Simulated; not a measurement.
# CHGaP (quartet): B2PLYP, RPA-PBE over vertical spin and charge gaps and displaced geometries, cc-pVDZ

How well do these functionals follow the top wave-function level for CHGaP (quartet) over vertical spin and charge gaps and displaced geometries?

Program: an electronic-structure code, Gaussian basis. Level of theory: cc-pVDZ, all electrons in the functionals, frozen cores in the correlation of double hybrids and RPA. These are calculated values, not measurements.

Plan: B2PLYP, RPA-PBE, at charge 0, quartet; charge 0, doublet; charge 0, sextet; charge 1, triplet; charge 1, quintet; displaced geometry v1; displaced geometry v2 (not every functional at every point).

39 further runs of the same task are left out: 1 for a known fault of the program, 22 that didn't finish, 16 set aside as unsound or not needed.

## 1. The geometry

The geometry is a PBE0/def2-TZVP stationary point (not a proven minimum). No spin-orbit coupling is included. The filled d shell of Ga may be among the frozen orbitals whatever the setting's name suggests; the logs give the count.

4 atoms, charge 0, spin multiplicity 4.

Atoms are counted from 1 here; the program's logs count them from 0.

Bond lengths: C1–Ga2 1.847 Å, C1–H4 1.082 Å, Ga2–P3 2.156 Å. Angles: Ga2–C1–H4 158.5°, C1–Ga2–P3 175.1°.

Geometry (Å):

```
atom    x (Å)    y (Å)    z (Å)
  C1   0.0000  -0.1355   1.2025
 Ga2   0.0000  -0.0101  -0.6402
  P3   0.0000  -0.0468  -2.7956
  H4  -0.0001   0.1924   2.2333
```

No dispersion term is added.

The geometry shown and the zero of energy belong to the point charge 0, quartet. The yardstick, UCCSD(T), and other wave-function levels (R restricted, U unrestricted, valence and pair active spaces) come from earlier runs.

## 2. B2PLYP, charge 0, quartet

in.yaml reads:

```yaml
crystal:
  periodic: [false, false, false]
  atoms:
    - {symbol: C, position_ang: [0.000013, -0.135477, 1.202538]}
    - {symbol: Ga, position_ang: [0.000043, -0.010099, -0.640185]}
    - {symbol: P, position_ang: [0.000015, -0.046795, -2.795622]}
    - {symbol: H, position_ang: [-0.000072, 0.192371, 2.233269]}
basis:
  gaussian: {orbitals: cc-pVDZ}
magnetization: {spin_polarized: true, initial_magnetization: 3}
hamiltonian: {xc: {name: B2PLYP}}
correlation: {electrons: outside_noble_gas}
```

On the command line:

```
> dft run in.yaml --threads 1 --pin off --events-out ev --progress --plain --max-ram 2393MiB
```

What it wrote:

```text
Functional definition: B2PLYP
  name "B2PLYP"
  cite "Grimme, J. Chem. Phys. 124, 034108 (2006) doi:10.1063/1.2148954"
  cite "Becke, Phys. Rev. A 38, 3098 (1988) doi:10.1103/PhysRevA.38.3098"
  cite "Lee, Yang & Parr, Phys. Rev. B 37, 785 (1988) doi:10.1103/PhysRevB.37.785"
  parameter a = 0.53
  parameter c = 0.27
  exchange = (1 - a)*b88_x + a*exact_x
  correlation = (1 - c)*lyp_c + c*(mp2_os + mp2_ss)
693 factors; integrals over basis functions are off by at most 6.3e-4 eV
mean field evaluation 1: about -62691.3896 eV, gradient 2.4e1 eV
mean field evaluation 2: about -62691.4152 eV, gradient 2.4e1 eV
mean field evaluation 4: about -62695.4619 eV, gradient 3.7e0 eV
mean field evaluation 8: about -62695.9712 eV, gradient 3.1e-1 eV
mean field evaluation 16: about -62695.9834 eV, gradient 9.3e-3 eV
mean field evaluation 32: about -62695.9834 eV, gradient 3.7e-8 eV
mean field evaluation 64: about -62695.3072 eV, gradient 4.9e0 eV
mean field -62695.98340140 eV, -2304.0348931375 hartree, gradient 9.2e-9 eV, S^2 3.852277; 6 other end points of the search recorded, 0 dependent functions left out
20 core orbitals not correlated: weight in the atoms' cores, before any rotation towards them, 0.980 or more for the frozen orbitals, at most 0.013 for the correlated occupied ones
reference -62695.98353816 eV, -2304.0348981636 hartree; 8, 5 occupied and 36, 39 virtual orbitals, 693 factors
second order -7.90492814 eV of doubles, -0.00000000 eV of singles
Total energy: -62698.11786876 eV, -2304.1133333664 hartree
```

It took 55 s on 1 thread of Intel Xeon at 2.50GHz, shared host.

From the report: ⟨S²⟩ of the determinant 3.852 (pure quartet: 3.75).

## 3. B2PLYP, charge 0, sextet

Changes to in.yaml since step 2:

```diff
@@ -9,3 +9,3 @@
   gaussian: {orbitals: cc-pVDZ}
-magnetization: {spin_polarized: true, initial_magnetization: 3}
+magnetization: {spin_polarized: true, initial_magnetization: 5}
 hamiltonian: {xc: {name: B2PLYP}}
```

The command is unchanged.

What it wrote:

```text
Functional definition: B2PLYP
  name "B2PLYP"
  cite "Grimme, J. Chem. Phys. 124, 034108 (2006) doi:10.1063/1.2148954"
  cite "Becke, Phys. Rev. A 38, 3098 (1988) doi:10.1103/PhysRevA.38.3098"
  cite "Lee, Yang & Parr, Phys. Rev. B 37, 785 (1988) doi:10.1103/PhysRevB.37.785"
  parameter a = 0.53
  parameter c = 0.27
  exchange = (1 - a)*b88_x + a*exact_x
  correlation = (1 - c)*lyp_c + c*(mp2_os + mp2_ss)
693 factors; integrals over basis functions are off by at most 6.3e-4 eV
mean field evaluation 1: about -62691.6443 eV, gradient 1.4e1 eV
mean field evaluation 2: about -62691.6765 eV, gradient 1.4e1 eV
mean field evaluation 4: about -62693.0657 eV, gradient 1.3e0 eV
mean field evaluation 8: about -62693.0978 eV, gradient 1.4e-1 eV
mean field evaluation 16: about -62693.1212 eV, gradient 7.2e-2 eV
mean field evaluation 32: about -62693.0261 eV, gradient 5.3e-1 eV
mean field -62693.12124029 eV, -2303.9297106566 hartree, gradient 8.0e-6 eV, S^2 8.767343; 4 other end points of the search recorded, 0 dependent functions left out
20 core orbitals not correlated: weight in the atoms' cores, before any rotation towards them, 0.976 or more for the frozen orbitals, at most 0.014 for the correlated occupied ones
reference -62693.12137353 eV, -2303.9297155534 hartree; 9, 4 occupied and 35, 40 virtual orbitals, 693 factors
second order -6.99550801 eV of doubles, -0.00000000 eV of singles
Total energy: -62695.01016070 eV, -2303.9991272014 hartree
```

Run time: 19 s. Hardware: 1 thread of Intel Xeon at 2.50GHz, shared host.

From the report: ⟨S²⟩ of the determinant 8.767 (pure sextet: 8.75).

From charge 0, quartet: +299.8 kJ/mol.

## 4. B2PLYP, charge 1, quintet

Changes to in.yaml since step 3:

```diff
@@ -9,3 +9,4 @@
   gaussian: {orbitals: cc-pVDZ}
-magnetization: {spin_polarized: true, initial_magnetization: 5}
+total_charge: 1
+magnetization: {spin_polarized: true, initial_magnetization: 4}
 hamiltonian: {xc: {name: B2PLYP}}
```

The command is unchanged.

What it wrote:

```text
Functional definition: B2PLYP
  name "B2PLYP"
  cite "Grimme, J. Chem. Phys. 124, 034108 (2006) doi:10.1063/1.2148954"
  cite "Becke, Phys. Rev. A 38, 3098 (1988) doi:10.1103/PhysRevA.38.3098"
  cite "Lee, Yang & Parr, Phys. Rev. B 37, 785 (1988) doi:10.1103/PhysRevB.37.785"
  parameter a = 0.53
  parameter c = 0.27
  exchange = (1 - a)*b88_x + a*exact_x
  correlation = (1 - c)*lyp_c + c*(mp2_os + mp2_ss)
693 factors; integrals over basis functions are off by at most 6.3e-4 eV
mean field evaluation 1: about -62685.5706 eV, gradient 2.1e1 eV
mean field evaluation 2: about -62685.6204 eV, gradient 2.1e1 eV
mean field evaluation 4: about -62688.6254 eV, gradient 1.7e0 eV
mean field evaluation 8: about -62688.6728 eV, gradient 2.3e-1 eV
mean field evaluation 16: about -62688.6747 eV, gradient 7.8e-4 eV
mean field -62688.67466123 eV, -2303.7663018904 hartree, gradient 7.9e-6 eV, S^2 6.018700; 0 other end points of the search recorded, 0 dependent functions left out
20 core orbitals not correlated: weight in the atoms' cores, before any rotation towards them, 0.981 or more for the frozen orbitals, at most 0.011 for the correlated occupied ones
reference -62688.67480071 eV, -2303.7663070162 hartree; 8, 4 occupied and 36, 40 virtual orbitals, 693 factors
second order -6.51486467 eV of doubles, -0.00000000 eV of singles
Total energy: -62690.43381417 eV, -2303.8309495686 hartree
```

Run time: 6.5 s. Hardware: 1 thread of Intel Xeon at 2.50GHz, shared host.

From the report: ⟨S²⟩ of the determinant 6.019 (pure quintet: 6.00).

From charge 0, quartet: +741.4 kJ/mol.

## 5. B2PLYP, displaced geometry v1

in.yaml reads:

```yaml
crystal:
  periodic: [false, false, false]
  atoms:
    - {symbol: C, position_ang: [0.002350, -0.137322, 1.224759]}
    - {symbol: Ga, position_ang: [0.001547, -0.028086, -0.629117]}
    - {symbol: P, position_ang: [0.049483, -0.005472, -2.827167]}
    - {symbol: H, position_ang: [-0.053381, 0.170880, 2.231526]}
basis:
  gaussian: {orbitals: cc-pVDZ}
magnetization: {spin_polarized: true, initial_magnetization: 3}
hamiltonian: {xc: {name: B2PLYP}}
correlation: {electrons: outside_noble_gas}
```

Same command.

What it wrote:

```text
Functional definition: B2PLYP
  name "B2PLYP"
  cite "Grimme, J. Chem. Phys. 124, 034108 (2006) doi:10.1063/1.2148954"
  cite "Becke, Phys. Rev. A 38, 3098 (1988) doi:10.1103/PhysRevA.38.3098"
  cite "Lee, Yang & Parr, Phys. Rev. B 37, 785 (1988) doi:10.1103/PhysRevB.37.785"
  parameter a = 0.53
  parameter c = 0.27
  exchange = (1 - a)*b88_x + a*exact_x
  correlation = (1 - c)*lyp_c + c*(mp2_os + mp2_ss)
693 factors; integrals over basis functions are off by at most 5.8e-4 eV
mean field evaluation 1: about -62690.9668 eV, gradient 2.5e1 eV
mean field evaluation 2: about -62690.9927 eV, gradient 2.5e1 eV
mean field evaluation 4: about -62695.3667 eV, gradient 4.0e0 eV
mean field evaluation 8: about -62695.9470 eV, gradient 3.5e-1 eV
mean field evaluation 16: about -62695.9622 eV, gradient 1.3e-2 eV
mean field evaluation 32: about -62695.9622 eV, gradient 3.0e-5 eV
mean field evaluation 64: about -62695.9483 eV, gradient 6.4e-1 eV
mean field -62695.96222088 eV, -2304.0341147678 hartree, gradient 5.8e-9 eV, S^2 3.860094; 6 other end points of the search recorded, 0 dependent functions left out
20 core orbitals not correlated: weight in the atoms' cores, before any rotation towards them, 0.983 or more for the frozen orbitals, at most 0.012 for the correlated occupied ones
reference -62695.96235782 eV, -2304.0341198002 hartree; 8, 5 occupied and 36, 39 virtual orbitals, 693 factors
second order -7.92589036 eV of doubles, -0.00000000 eV of singles
Total energy: -62698.10234821 eV, -2304.1127629967 hartree
```

It took 47 s on 1 thread of Intel Xeon at 2.50GHz, shared host.

From the report: ⟨S²⟩ of the determinant 3.860 (pure quartet: 3.75).

From charge 0, quartet: +1.5 kJ/mol.

## 6. B2PLYP, displaced geometry v2

in.yaml reads:

```yaml
crystal:
  periodic: [false, false, false]
  atoms:
    - {symbol: C, position_ang: [0.064582, -0.111728, 1.193379]}
    - {symbol: Ga, position_ang: [-0.100263, 0.022024, -0.637750]}
    - {symbol: P, position_ang: [-0.023670, -0.047096, -2.801367]}
    - {symbol: H, position_ang: [0.059351, 0.136800, 2.245738]}
basis:
  gaussian: {orbitals: cc-pVDZ}
magnetization: {spin_polarized: true, initial_magnetization: 3}
hamiltonian: {xc: {name: B2PLYP}}
correlation: {electrons: outside_noble_gas}
```

Same command.

What it wrote:

```text
Functional definition: B2PLYP
  name "B2PLYP"
  cite "Grimme, J. Chem. Phys. 124, 034108 (2006) doi:10.1063/1.2148954"
  cite "Becke, Phys. Rev. A 38, 3098 (1988) doi:10.1103/PhysRevA.38.3098"
  cite "Lee, Yang & Parr, Phys. Rev. B 37, 785 (1988) doi:10.1103/PhysRevB.37.785"
  parameter a = 0.53
  parameter c = 0.27
  exchange = (1 - a)*b88_x + a*exact_x
  correlation = (1 - c)*lyp_c + c*(mp2_os + mp2_ss)
693 factors; integrals over basis functions are off by at most 6.1e-4 eV
mean field evaluation 1: about -62691.3717 eV, gradient 2.4e1 eV
mean field evaluation 2: about -62691.3975 eV, gradient 2.4e1 eV
mean field evaluation 4: about -62695.4591 eV, gradient 3.7e0 eV
mean field evaluation 8: about -62695.9661 eV, gradient 3.1e-1 eV
mean field evaluation 16: about -62695.9779 eV, gradient 1.2e-2 eV
mean field evaluation 32: about -62695.9785 eV, gradient 5.9e-2 eV
mean field evaluation 64: about -62695.4329 eV, gradient 4.5e0 eV
mean field -62695.97854798 eV, -2304.0347147776 hartree, gradient 4.2e-8 eV, S^2 3.864149; 6 other end points of the search recorded, 0 dependent functions left out
20 core orbitals not correlated: weight in the atoms' cores, before any rotation towards them, 0.981 or more for the frozen orbitals, at most 0.013 for the correlated occupied ones
reference -62695.97868502 eV, -2304.0347198137 hartree; 8, 5 occupied and 36, 39 virtual orbitals, 693 factors
second order -7.90251804 eV of doubles, -0.00000000 eV of singles
Total energy: -62698.11236489 eV, -2304.1131311027 hartree
```

It took 41 s on 1 thread of Intel Xeon at 2.50GHz, shared host.

From the report: ⟨S²⟩ of the determinant 3.864 (pure quartet: 3.75).

From charge 0, quartet: +0.5 kJ/mol.

(Part 1 of 2 ends here.)
